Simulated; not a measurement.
**C₂H₄FNSi: single points with varied inputs**

How do the results and run time of C₂H₄FNSi respond when the settings are drawn wide?

Method: the settings change from run to run; program: unnamed code, Gaussian basis.

### 1 The relaxed structure

The structure was relaxed beforehand with PBE0-D4 in a triple-zeta def2 set.

SMILES `F[SiH]1C=NC1`, 9 atoms, charge 0, spin multiplicity 1.

Atoms are counted from 1 here; the program's logs count them from 0.

Bond lengths: F1–Si2 1.597 Å, Si2–C3 1.859 Å, Si2–C5 1.878 Å, Si2–H6 1.486 Å, C3–N4 1.285 Å, C3–H7 1.088 Å, N4–C5 1.491 Å, C5–H8 1.092 Å, C5–H9 1.091 Å. Angles: F1–Si2–C3 122.0°, F1–Si2–C5 120.8°, F1–Si2–H6 106.3°, C3–Si2–C5 72.7°, C3–Si2–H6 115.3°, C5–Si2–H6 117.4°, Si2–C3–N4 93.8°, Si2–C3–H7 144.7°, N4–C3–H7 120.8°, C3–N4–C5 105.7°, Si2–C5–N4 86.7°, Si2–C5–H8 116.8°, Si2–C5–H9 121.2°, N4–C5–H8 109.7°, N4–C5–H9 111.9°, H8–C5–H9 108.4°.

### 2 wPBEh/def2-TZVP

This run has atoms shaken by 0.08 Å, a grid of angular degree 47.

in.yaml

```yaml
crystal:
  periodic: [false, false, false]
  atoms:
    - {symbol: F, position_ang: [-1.668093, -0.318536, 1.624155]}
    - {symbol: Si, position_ang: [-0.769841, 0.375270, 0.646602]}
    - {symbol: C, position_ang: [1.217435, -0.136413, 0.718212]}
    - {symbol: N, position_ang: [1.229736, -0.417084, -0.692709]}
    - {symbol: C, position_ang: [-0.299811, -0.222502, -1.118843]}
    - {symbol: H, position_ang: [-0.869623, 1.899562, 0.898095]}
    - {symbol: H, position_ang: [1.983557, -0.457553, 1.290223]}
    - {symbol: H, position_ang: [-0.660784, -1.120376, -1.407727]}
    - {symbol: H, position_ang: [-0.119001, 0.642282, -1.985279]}
basis:
  gaussian: {orbitals: def2-TZVP, final_grid: {core_spheres: 20, valence_spheres: 16, degree: 47}}
hamiltonian: {xc: {name: wPBEh}}
output: {forces: true}
```

Run with:

```bash
$ dft run in.yaml --threads 2 --pin off --events-out ev --progress --plain --max-ram 4352MiB
```

The program printed, cut to the lines that bear on the results:

```text
Functional definition: wPBEh
  name "wPBEh"
  cite "Heyd, Scuseria & Ernzerhof, J. Chem. Phys. 118, 8207 (2003) doi:10.1063/1.1564060"
  cite "Krukau, Vydrov, Izmaylov & Scuseria, J. Chem. Phys. 125, 224106 (2006) doi:10.1063/1.2404663"
  cite "Heyd & Scuseria, J. Chem. Phys. 120, 7274 (2004) doi:10.1063/1.1668634"
  cite "Ernzerhof & Perdew, J. Chem. Phys. 109, 3313 (1998) doi:10.1063/1.476928"
  cite "Perdew, Burke & Ernzerhof, Phys. Rev. Lett. 77, 3865 (1996) doi:10.1103/PhysRevLett.77.3865"
  parent pbe
[...]
1115 factors; their error is unknown
89 factors; integrals over basis functions are off by at most 3.2e-7 eV
[...]
mean field -14215.43613941 eV, -522.4076425546 hartree, gradient 2.7e-5 eV, S^2 0.000000; 0 other end points of the search recorded, 0 dependent functions left out
[...]
reference -14215.43617799 eV, -522.4076439723 hartree; 23, 23 occupied and 162, 162 virtual orbitals, 1115 factors
Total energy: -14215.43617799 eV, -522.4076439723 hartree
Atom 0 at    -1.668093    -0.318536     1.624155 Å, force    -2.827545    -2.040696     2.335084 eV/Å
Atom 1 at    -0.769841     0.375270     0.646602 Å, force     6.152345     2.582020    -2.386950 eV/Å
Atom 2 at     1.217435    -0.136413     0.718212 Å, force    -5.575213    -0.496511    -7.848698 eV/Å
Atom 3 at     1.229736    -0.417084    -0.692709 Å, force    -1.970129     1.002043     5.874778 eV/Å
Atom 4 at    -0.299811    -0.222502    -1.118843 Å, force     4.217724     5.545431     0.117738 eV/Å
Atom 5 at    -0.869623     1.899562     0.898095 Å, force    -0.272590    -0.945892    -0.350060 eV/Å
Atom 6 at     1.983557    -0.457553     1.290223 Å, force     2.951252    -0.460715     1.803238 eV/Å
Atom 7 at    -0.660784    -1.120376    -1.407727 Å, force    -1.210315    -2.754761    -1.476900 eV/Å
Atom 8 at    -0.119001     0.642282    -1.985279 Å, force    -1.465529    -2.430919     1.931771 eV/Å
Dipole moment:    -0.313000     0.081001     0.085127 e Å
```

Run time: 8.5 s. Hardware: 2 threads of Arm Neoverse V1, shared host; peak memory 0.51 GiB.

Largest force 9.640 eV/Å, dipole 1.61 D.

### 3 RPBE/aug-cc-pVDZ

This run has unrestricted orbitals, coordinates scaled by 0.96, D3(BJ) dispersion, relativity set to none.

in.yaml

```yaml
crystal:
  periodic: [false, false, false]
  atoms:
    - {symbol: F, position_ang: [-1.670030, -0.283087, 1.486592]}
    - {symbol: Si, position_ang: [-0.569635, 0.371016, 0.642565]}
    - {symbol: C, position_ang: [1.102836, -0.251814, 0.622648]}
    - {symbol: N, position_ang: [1.116863, -0.411994, -0.600449]}
    - {symbol: C, position_ang: [-0.231105, -0.200358, -1.033996]}
    - {symbol: H, position_ang: [-0.693219, 1.778234, 0.843809]}
    - {symbol: H, position_ang: [1.969726, -0.386711, 1.189762]}
    - {symbol: H, position_ang: [-0.658801, -1.114167, -1.317042]}
    - {symbol: H, position_ang: [-0.281675, 0.454530, -1.850402]}
basis:
  gaussian: {orbitals: aug-cc-pVDZ}
magnetization: {spin_polarized: true, initial_magnetization: 0}
hamiltonian: {xc: {name: RPBE}, dispersion: d3bj, pseudopotentials: {relativity: none}}
output: {forces: true}
```

Launched as before.

The program printed, cut to the lines that bear on the results:

```text
Functional definition: RPBE
  name "RPBE"
  cite "Hammer, Hansen & Nørskov, Phys. Rev. B 59, 7413 (1999) doi:10.1103/PhysRevB.59.7413"
  cite "Perdew, Burke & Ernzerhof, Phys. Rev. Lett. 77, 3865 (1996) doi:10.1103/PhysRevLett.77.3865"
[...]
1455 factors; their error is unknown
[...]
mean field -14222.42489372 eV, -522.6644745385 hartree, gradient 2.9e-5 eV, S^2 0.000000; 0 other end points of the search recorded, 0 dependent functions left out
[...]
reference -14222.42498103 eV, -522.6644777469 hartree; 23, 23 occupied and 132, 132 virtual orbitals, 1455 factors
Total energy: -14223.62340848 eV, -522.7085191433 hartree
Atom 0 at    -1.670030    -0.283087     1.486592 Å, force    -3.997610    -2.343770     3.040552 eV/Å
Atom 1 at    -0.569635     0.371016     0.642565 Å, force     1.211820     2.175785    -0.892231 eV/Å
Atom 2 at     1.102836    -0.251814     0.622648 Å, force     0.661584     0.161923     4.630831 eV/Å
Atom 3 at     1.116863    -0.411994    -0.600449 Å, force     2.469858    -1.111844    -5.029272 eV/Å
Atom 4 at    -0.231105    -0.200358    -1.033996 Å, force    -0.989230     0.215879    -0.909658 eV/Å
Atom 5 at    -0.693219     1.778234     0.843809 Å, force    -0.087509     1.700233     0.170887 eV/Å
Atom 6 at     1.969726    -0.386711     1.189762 Å, force     1.862052    -0.269620     1.328505 eV/Å
Atom 7 at    -0.658801    -1.114167    -1.317042 Å, force    -0.951213    -1.847890    -0.600718 eV/Å
Atom 8 at    -0.281675     0.454530    -1.850402 Å, force    -0.179751     1.319304    -1.738896 eV/Å
Dipole moment:    -0.073492     0.105464     0.026029 e Å
```

It took 6.5 s on 2 threads of Arm Neoverse V1, shared host; peak memory 0.51 GiB.

Largest force 5.712 eV/Å, dipole 0.63 D, ⟨S²⟩ 0.000.

### 4 PBE0-DH/def2-TZVPD

Set apart from the defaults: the search for lower states set to full.

in.yaml

```yaml
crystal:
  periodic: [false, false, false]
  atoms:
    - {symbol: F, position_ang: [-1.739615, -0.294883, 1.548533]}
    - {symbol: Si, position_ang: [-0.593369, 0.386475, 0.669338]}
    - {symbol: C, position_ang: [1.148787, -0.262306, 0.648592]}
    - {symbol: N, position_ang: [1.163399, -0.429160, -0.625468]}
    - {symbol: C, position_ang: [-0.240735, -0.208707, -1.077079]}
    - {symbol: H, position_ang: [-0.722104, 1.852327, 0.878967]}
    - {symbol: H, position_ang: [2.051798, -0.402824, 1.239335]}
    - {symbol: H, position_ang: [-0.686251, -1.160591, -1.371918]}
    - {symbol: H, position_ang: [-0.293412, 0.473469, -1.927502]}
basis:
  gaussian: {orbitals: def2-TZVPD}
hamiltonian: {xc: {name: PBE0-DH}}
scf: {lower_state_search: full}
```

The command is unchanged.

The program printed, cut to the lines that bear on the results:

```text
Functional definition: PBE0-DH
  name "PBE0-DH"
  cite "Brémond & Adamo, J. Chem. Phys. 135, 024106 (2011) doi:10.1063/1.3604569"
  cite "Perdew, Burke & Ernzerhof, Phys. Rev. Lett. 77, 3865 (1996) doi:10.1103/PhysRevLett.77.3865"
[...]
1525 factors; integrals over basis functions are off by at most 8.9e-4 eV
[...]
mean field -14212.33033417 eV, -522.2935063171 hartree, gradient 3.0e-6 eV, S^2 0.000000; 0 other end points of the search recorded, 0 dependent functions left out
9 core orbitals not correlated: weight in the atoms' cores, before any rotation towards them, 1.000 or more for the frozen orbitals, at most 0.000 for the correlated occupied ones
reference -14212.33036044 eV, -522.2935072826 hartree; 14, 14 occupied and 207, 207 virtual orbitals, 1525 factors
second order -29.29907804 eV of doubles, -0.00000000 eV of singles
Total energy: -14215.99274519 eV, -522.4280974399 hartree
```

Wall time 10 s (2 threads of Arm Neoverse V1, shared host); peak memory 0.63 GiB.

### 5 CCSD/6-31++G**

Edit in.yaml of step 4 so:

```diff
@@ -13,4 +13,4 @@
 basis:
-  gaussian: {orbitals: def2-TZVPD}
-hamiltonian: {xc: {name: PBE0-DH}}
-scf: {lower_state_search: full}
+  gaussian: {orbitals: "6-31++G**"}
+hamiltonian: {xc: {name: HF}}
+correlation: {method: ccsd}
```

Launched as before.

The program printed, cut to the lines that bear on the results:

```text
Functional definition: HF
  name "HF"
  cite "Fock, Z. Phys. 61, 126 (1930) doi:10.1007/BF01340294"
  parent pbe
[...]
1083 factors; integrals over basis functions are off by at most 1.6e-3 eV
[...]
mean field -14174.15703657 eV, -520.8906635051 hartree, gradient 1.3e-6 eV, S^2 0.000000; 0 other end points of the search recorded, 0 dependent functions left out; unrestricted orbitals would lower it
9 core orbitals not correlated: weight in the atoms' cores, before any rotation towards them, 1.000 or more for the frozen orbitals, at most 0.000 for the correlated occupied ones
reference -14174.15703657 eV, -520.8906635051 hartree; 14, 14 occupied and 100, 100 virtual orbitals, 1083 factors
second order -19.07756102 eV of doubles, -0.00000000 eV of singles
cycle   1  -19.24958777 eV  change   -1.7e-1 eV  update   1.1e-1
[...]
cycle  10  -19.93397419 eV  change    1.9e-5 eV  update   2.9e-5
Total energy: -14194.09101076 eV, -521.6232235450 hartree
```

Run time: 8.5 s. Hardware: 2 threads of Arm Neoverse V1, shared host; peak memory 0.65 GiB.

T1 0.014.

### 6 HSE06/cc-pVTZ

Edit in.yaml of step 5 so:

```diff
@@ -13,4 +13,3 @@
 basis:
-  gaussian: {orbitals: "6-31++G**"}
-hamiltonian: {xc: {name: HF}}
-correlation: {method: ccsd}
+  gaussian: {orbitals: cc-pVTZ}
+hamiltonian: {xc: {name: HSE06}}
```

Launched as before.

The program printed, cut to the lines that bear on the results:

```text
Functional definition: HSE06
  name "HSE06"
  cite "Heyd, Scuseria & Ernzerhof, J. Chem. Phys. 118, 8207 (2003) doi:10.1063/1.1564060"
  cite "Krukau, Vydrov, Izmaylov & Scuseria, J. Chem. Phys. 125, 224106 (2006) doi:10.1063/1.2404663"
  cite "Heyd & Scuseria, J. Chem. Phys. 120, 7274 (2004) doi:10.1063/1.1668634"
  cite "Ernzerhof & Perdew, J. Chem. Phys. 109, 3313 (1998) doi:10.1063/1.476928"
  cite "Perdew, Burke & Ernzerhof, Phys. Rev. Lett. 77, 3865 (1996) doi:10.1103/PhysRevLett.77.3865"
  parent pbe
[...]
  # The whole range is PBE's own exchange, as in plane waves. The composition of these papers is wPBEh.
[...]
1194 factors; their error is unknown
104 factors; integrals over basis functions are off by at most 2.9e-7 eV
[...]
mean field -14215.73659368 eV, -522.4186840452 hartree, gradient 3.4e-5 eV, S^2 0.000000; 0 other end points of the search recorded, 0 dependent functions left out
reference -14215.73662883 eV, -522.4186853370 hartree; 23, 23 occupied and 187, 187 virtual orbitals, 1194 factors
Total energy: -14215.73662883 eV, -522.4186853370 hartree
```

Run time: 3.6 s. Hardware: 2 threads of Arm Neoverse V1, shared host; peak memory 0.51 GiB.

### 7 r2SCAN0/def2-mTZVPP

Options: coordinates scaled by 0.96, D4 dispersion.

in.yaml

```yaml
crystal:
  periodic: [false, false, false]
  atoms:
    - {symbol: F, position_ang: [-1.670030, -0.283087, 1.486592]}
    - {symbol: Si, position_ang: [-0.569635, 0.371016, 0.642565]}
    - {symbol: C, position_ang: [1.102836, -0.251814, 0.622648]}
    - {symbol: N, position_ang: [1.116863, -0.411994, -0.600449]}
    - {symbol: C, position_ang: [-0.231105, -0.200358, -1.033996]}
    - {symbol: H, position_ang: [-0.693219, 1.778234, 0.843809]}
    - {symbol: H, position_ang: [1.969726, -0.386711, 1.189762]}
    - {symbol: H, position_ang: [-0.658801, -1.114167, -1.317042]}
    - {symbol: H, position_ang: [-0.281675, 0.454530, -1.850402]}
basis:
  gaussian: {orbitals: def2-mTZVPP}
hamiltonian: {xc: {name: r2SCAN0}, dispersion: d4}
output: {forces: true}
```

The command is unchanged.

The program printed, cut to the lines that bear on the results:

```text
Functional definition: r2SCAN0
  name "r2SCAN0"
  cite "Bursch, Neugebauer, Ehlert & Grimme, J. Chem. Phys. 156, 134105 (2022) doi:10.1063/5.0086040"
  cite "Furness, Kaplan, Ning, Perdew & Sun, J. Phys. Chem. Lett. 11, 8208 (2020) doi:10.1021/acs.jpclett.0c02405"
  cite "Furness, Kaplan, Ning, Perdew & Sun, J. Phys. Chem. Lett. 11, 9248 (2020) doi:10.1021/acs.jpclett.0c03077"
  parent r2scan
[...]
1175 factors; their error is unknown
[...]
mean field -14220.94849645 eV, -522.6102179396 hartree, gradient 2.2e-5 eV, S^2 0.000000; 0 other end points of the search recorded, 0 dependent functions left out
[...]
reference -14220.94850442 eV, -522.6102182323 hartree; 23, 23 occupied and 110, 110 virtual orbitals, 1175 factors
Total energy: -14221.00020111 eV, -522.6121180506 hartree
Atom 0 at    -1.670030    -0.283087     1.486592 Å, force    -1.902493    -1.129109     1.440401 eV/Å
Atom 1 at    -0.569635     0.371016     0.642565 Å, force    -0.000940     1.107280     0.023423 eV/Å
Atom 2 at     1.102836    -0.251814     0.622648 Å, force     0.612035     0.037179     3.196013 eV/Å
Atom 3 at     1.116863    -0.411994    -0.600449 Å, force     1.699092    -0.708181    -3.180328 eV/Å
Atom 4 at    -0.231105    -0.200358    -1.033996 Å, force    -0.857821     0.184848    -0.704159 eV/Å
Atom 5 at    -0.693219     1.778234     0.843809 Å, force    -0.063485     1.123700     0.117500 eV/Å
Atom 6 at     1.969726    -0.386711     1.189762 Å, force     1.334872    -0.194145     0.903584 eV/Å
Atom 7 at    -0.658801    -1.114167    -1.317042 Å, force    -0.685625    -1.351019    -0.494961 eV/Å
Atom 8 at    -0.281675     0.454530    -1.850402 Å, force    -0.135635     0.929448    -1.301473 eV/Å
Dipole moment:    -0.085171     0.130471     0.041660 e Å
```

Run time: 5 s. Hardware: 2 threads of Arm Neoverse V1, shared host; peak memory 0.51 GiB.

Largest force 3.675 eV/Å, dipole 0.77 D.

### 8 B97/pcseg-2

in.yaml

```yaml
crystal:
  periodic: [false, false, false]
  atoms:
    - {symbol: F, position_ang: [-1.739615, -0.294883, 1.548533]}
    - {symbol: Si, position_ang: [-0.593369, 0.386475, 0.669338]}
    - {symbol: C, position_ang: [1.148787, -0.262306, 0.648592]}
    - {symbol: N, position_ang: [1.163399, -0.429160, -0.625468]}
    - {symbol: C, position_ang: [-0.240735, -0.208707, -1.077079]}
    - {symbol: H, position_ang: [-0.722104, 1.852327, 0.878967]}
    - {symbol: H, position_ang: [2.051798, -0.402824, 1.239335]}
    - {symbol: H, position_ang: [-0.686251, -1.160591, -1.371918]}
    - {symbol: H, position_ang: [-0.293412, 0.473469, -1.927502]}
basis:
  gaussian: {orbitals: pcseg-2}
hamiltonian: {xc: {name: B97}}
```

The command is unchanged.

The program printed, cut to the lines that bear on the results:

```text
Functional definition: B97
  name "B97"
  cite "Becke, J. Chem. Phys. 107, 8554 (1997) doi:10.1063/1.475007"
[...]
      + integral(e_c_pw_opposite_spin*poly(b97_u_opposite, cos0, cos1, cos2))
1118 factors; their error is unknown
[...]
mean field -14223.63198091 eV, -522.7088341745 hartree, gradient 4.2e-5 eV, S^2 0.000000; 0 other end points of the search recorded, 0 dependent functions left out
reference -14223.63201111 eV, -522.7088352843 hartree; 23, 23 occupied and 187, 187 virtual orbitals, 1118 factors
Total energy: -14223.63201111 eV, -522.7088352843 hartree
```

Run time: 8 s. Hardware: 2 threads of Arm Neoverse V1, shared host; peak memory 0.51 GiB.

### 9 B97/6-31G

Options: density fitting with cc-pVTZ-jkfit, the search for lower states set to off.

Edit in.yaml of step 8 so:

```diff
@@ -13,3 +13,4 @@
 basis:
-  gaussian: {orbitals: pcseg-2}
+  gaussian: {orbitals: 6-31G, fitting: {mean_field: cc-pVTZ-jkfit}}
 hamiltonian: {xc: {name: B97}}
+scf: {lower_state_search: off}
```

The command is unchanged.

The program printed, cut to the lines that bear on the results:

```text
Functional definition: B97
  name "B97"
  cite "Becke, J. Chem. Phys. 107, 8554 (1997) doi:10.1063/1.475007"
[...]
      + integral(e_c_pw_opposite_spin*poly(b97_u_opposite, cos0, cos1, cos2))
[...]
557 factors; integrals over basis functions are off by at most 4.7e-3 eV
[...]
mean field -14216.63768626 eV, -522.4517985871 hartree, gradient 4.1e-6 eV, S^2 0.000000; 0 other end points of the search recorded, 0 dependent functions left out
reference -14216.63770628 eV, -522.4517993226 hartree; 23, 23 occupied and 34, 34 virtual orbitals, 557 factors
Total energy: -14216.63770628 eV, -522.4517993226 hartree
Checks for a lower state left out: stability, starts, cluster_reference, orbital_swaps, neighbouring_geometries, increment
```

Run time: 1.2 s. Hardware: 2 threads of Arm Neoverse V1, shared host; peak memory 0.51 GiB.

### 10 r2SCAN/cc-pVTZ

This run has charge -1, multiplicity 2, atoms shaken by 0.08 Å, density fitting with def2-universal-jkfit, D3(BJ) with three-body dispersion.

in.yaml

```yaml
crystal:
  periodic: [false, false, false]
  atoms:
    - {symbol: F, position_ang: [-1.787624, -0.410918, 1.512465]}
    - {symbol: Si, position_ang: [-0.721156, 0.286403, 0.670253]}
    - {symbol: C, position_ang: [1.101949, -0.281589, 0.684042]}
    - {symbol: N, position_ang: [1.206641, -0.440046, -0.657223]}
    - {symbol: C, position_ang: [-0.235127, -0.162897, -1.129015]}
    - {symbol: H, position_ang: [-0.762439, 1.939424, 0.933017]}
    - {symbol: H, position_ang: [2.036409, -0.391959, 1.240682]}
    - {symbol: H, position_ang: [-0.776925, -1.226342, -1.410207]}
    - {symbol: H, position_ang: [-0.324819, 0.397618, -1.949788]}
basis:
  gaussian: {orbitals: cc-pVTZ, fitting: {mean_field: def2-universal-jkfit}}
total_charge: -1
magnetization: {spin_polarized: true, initial_magnetization: 1}
hamiltonian: {xc: {name: r2SCAN}, dispersion: d3bjatm}
```

Launched as before.

The program printed:

```text
Functional definition: r2SCAN
  name "r2SCAN"
  cite "Furness, Kaplan, Ning, Perdew & Sun, J. Phys. Chem. Lett. 11, 8208 (2020) doi:10.1021/acs.jpclett.0c02405"
  cite "Furness, Kaplan, Ning, Perdew & Sun, J. Phys. Chem. Lett. 11, 9248 (2020) doi:10.1021/acs.jpclett.0c03077"
  parent r2scan
  parameter k0 = 0.174
  parameter k1 = 0.065
  parameter a1 = 4.9479
  exchange = r2scan_x(k0 = k0, k1 = k1, a1 = a1)
  correlation = r2scan_c
504 factors; integrals over basis functions are off by at most 1.2e0 eV
mean field evaluation 1: about -14213.6213 eV, gradient 3.7e1 eV
mean field evaluation 2: about -14150.8213 eV, gradient 1.1e2 eV
mean field evaluation 4: about -14220.3584 eV, gradient 1.3e1 eV
mean field evaluation 8: about -14221.0244 eV, gradient 2.5e-1 eV
mean field evaluation 16: about -14221.0308 eV, gradient 4.5e-4 eV
mean field -14221.03078682 eV, -522.6132420548 hartree, gradient 5.3e-5 eV, S^2 0.755204; 1 other end points of the search recorded, 0 dependent functions left out
reference -14221.03080056 eV, -522.6132425598 hartree; 24, 23 occupied and 186, 187 virtual orbitals, 504 factors
Total energy: -14221.08112494 eV, -522.6150919466 hartree
```

It took 12 s on 2 threads of Arm Neoverse V1, shared host; peak memory 0.51 GiB.

⟨S²⟩ 0.755.

### 11 All runs side by side

| level | charge | multiplicity | geometry | functions | energy (eV) | time |
| --- | --- | --- | --- | --- | --- | --- |
| wPBEh/def2-TZVP | 0 | 1 | shaken | 185 | -14215.436 | 8.5 s |
| RPBE/aug-cc-pVDZ | 0 | 1 | scaled | 155 | -14223.623 | 6.5 s |
| PBE0-DH/def2-TZVPD | 0 | 1 | relaxed | 230 | -14215.993 | 10 s |
| CCSD/6-31++G** | 0 | 1 | relaxed | 123 | -14194.091 | 8.5 s |
| HSE06/cc-pVTZ | 0 | 1 | relaxed | 210 | -14215.737 | 3.6 s |
| r2SCAN0/def2-mTZVPP | 0 | 1 | scaled | 133 | -14221.000 | 5 s |
| B97/pcseg-2 | 0 | 1 | relaxed | 210 | -14223.632 | 8 s |
| B97/6-31G | 0 | 1 | relaxed | 57 | -14216.638 | 1.2 s |
| r2SCAN/cc-pVTZ | -1 | 2 | shaken | 210 | -14221.081 | 12 s |

### 12 What came out

| quantity | value |
| --- | --- |
| runs | 9 |
| quickest | B97/6-31G, 1.2 s |
| slowest | r2SCAN/cc-pVTZ, 12 s |
| spread of total energies, same state and geometry | 29.5 eV |

In words: r2SCAN/cc-pVTZ took 10 times as long as B97/6-31G. The jobs differ in tasks and options as well as level. Total energies at one charge and spin differ by 30 eV between levels, so only differences within one level mean anything.
